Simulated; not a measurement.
# Ca4As2O: a trial structure relaxed, part 2 of 2

Where does Ca4As2O go from the start given, structure listed in a database for this formula (I4/mmm, No. 139)?

DFT PBE, scalar-relativistic, plane waves, PAW. The steps go on from the part before.

## 4. The same system, input altered

The input, input.yaml:

```yaml
crystal:
  lattice:
    - [-2.2787244, 2.2787244, 7.7399828924]
    - [2.2787244, -2.2787244, 7.7399828924]
    - [2.2787244, 2.2787244, -7.7399828924]
  atoms:
    - { symbol: Ca, position: [0.671683877, 0.671683877, 0.0] }
    - { symbol: Ca, position: [0.328316123, 0.328316123, 0.0] }
    - { symbol: Ca, position: [0.0, 0.5, 0.5] }
    - { symbol: Ca, position: [0.5, 0.0, 0.5] }
    - { symbol: As, position: [0.8627598565, 0.8627598565, 0.0] }
    - { symbol: As, position: [0.1372401435, 0.1372401435, 0.0] }
    - { symbol: O, position: [0.5, 0.5, 0.0] }
basis:
  ecutwfc: 420
kpoints:
  mp_grid: { grid: [8, 8, 8] }
hamiltonian:
  xc: pbe
scf:
  occupations: { method: gaussian, width: 0.02 }
  max_iter: 60
output:
  forces: true
  eigenvalues: true
  stress: true
total_charge: 4
```

Command:

```
$ dft run input.yaml --threads 1 --pin off --max-ram 2560MiB --backend cpu --events-out ev --progress --plain --runs-dir out
```

The log of the run (excerpt; [...] marks lines left out):

```text
Warning: RAYON_NUM_THREADS=1 ignored (pool sized by the plan → 1); use --threads N
[...]
Pseudopotentials: kind: paw
Pseudopotential: Ca, paw, valence charge 10, recommended cutoff 420 eV (normal), Ca.paw
Pseudopotential: As, paw, valence charge 15, recommended cutoff 420 eV (normal), As.paw
Pseudopotential: O, paw, valence charge 6, recommended cutoff 420 eV (normal), O.paw
Functional definition: PBE
[...]
Crystal: 7 atoms, lattice volume = 160.762 Å³
Basis set: ecut = 420 eV, 3137 PW (Γ), FFT grids on a1+a3, a2+a3, a3, exchange–correlation on 64×64×120 points (8 copies of the dense FFT grid, shifted against one another)
Bands: 44, of which v1, the nominal top of the filled ones, is band 36 counted from 1 (35 counted from 0)
Symmetry: 16 space group operations
Space group: I4/mmm (ITA 139), of the structure as read, at distance tolerance 5.4e-5 Å
k-points: 59 of 512
[...]
SCF iter  12: F=-17585.019031 eV  HF=-17585.019031 eV  |F-HF|=8.91e-9  |Δ(HF+E_count)|=   1.23e-7  Δρ=2.89e-6  dr2=1.80e-8  ethr=1.39e-10  ⟨swp⟩=13.8  Hψ=14576  notcnv=0
[...]
SCF converged after 12 iterations
Free energy (F): -17585.019031 eV
[...]
E sigma→0 (E₀):  -17585.017953 eV
Entropy (-TS):   -0.002156 eV (-0.308 meV/atom)
Fermi energy:    6.688789 eV
[...]
--- Forces (eV/Å), atoms counted from 1 ---
  atom   1  Ca     0.00000000    -0.00000000    -0.39740483
  atom   2  Ca    -0.00000000    -0.00000000     0.39740483
  atom   3  Ca     0.00000000    -0.00000000    -0.00000000
  atom   4  Ca     0.00000000     0.00000000    -0.00000000
  atom   5  As    -0.00000000     0.00000000     0.26445980
  atom   6  As     0.00000000    -0.00000000    -0.26445980
  atom   7  O      0.00000000    -0.00000000     0.00000000
[...]
--- Stress (GPa, compression-positive) ---
       22.433864      -0.000000      -0.000000
       -0.000000      22.433864       0.000000
       -0.000000       0.000000      21.798611
  P = ⅓ Tr σ = 22.2221 GPa (222.221 kbar)
--- Band table (eV; the first three rows and the last of 59) ---
[...]
```

It took 75 s on 1 thread of Arm Neoverse N1, shared host; peak memory 0.56 GiB.

## 5. Can this result be trusted?

This run ends as converged. It gives a pressure of 22 GPa, far from the sound run.

The suspect setting: total_charge is 4. With this charge the calculation describes a differently charged system.

To undo it: delete total_charge (the default then holds).

```tsv
run	ending	energy change	pressure (GPa)	gap (eV)	force (eV/Å)	cycles	time
step 3	converged	-	0.0	1.23	0.00	-	4.2 min
altered	converged	not comparable	22.2	0.00	0.40	12	75 s
```

A change of charge puts the total energy on another scale; the pressure goes from 0.0 to 22.2 GPa, the Fermi level moves into a band, so no gap parts filled from empty levels (it was 1.23 eV) and the largest force goes from 0.00 to 0.40 eV/Å. A charged periodic cell is neutralised by a uniform background, so its energy and pressure also depend on the cell's size.

## 6. Results

The summary covers parts 1 to 2. Changes of volume or cell count from the first structure of part 1.

Formation energies count from the elements, computed with the same settings in runs not shown here.

```
                          quantity                                                                       value
               cell (conventional)  a = 4.557 Å, b = 4.557 Å, c = 15.480 Å, α = 90.00°, β = 90.00°, γ = 90.00°
                       space group                                                            I4/mmm (No. 139)
                            volume                                                               22.97 Å³/atom
                   gap on the mesh                                                                     1.23 eV
formation energy from the elements                                                              -1.717 eV/atom
```

**Reading.** The space group stayed I4/mmm, and from the first guess the volume went from 22.74 to 22.97 Å³/atom. With -1.72 eV/atom it lies under the elements, which doesn't yet make it stable against other compounds of them.

These are semilocal Kohn-Sham gaps, which aren't the measured quantity. Such gaps usually fall short of the measured ones.
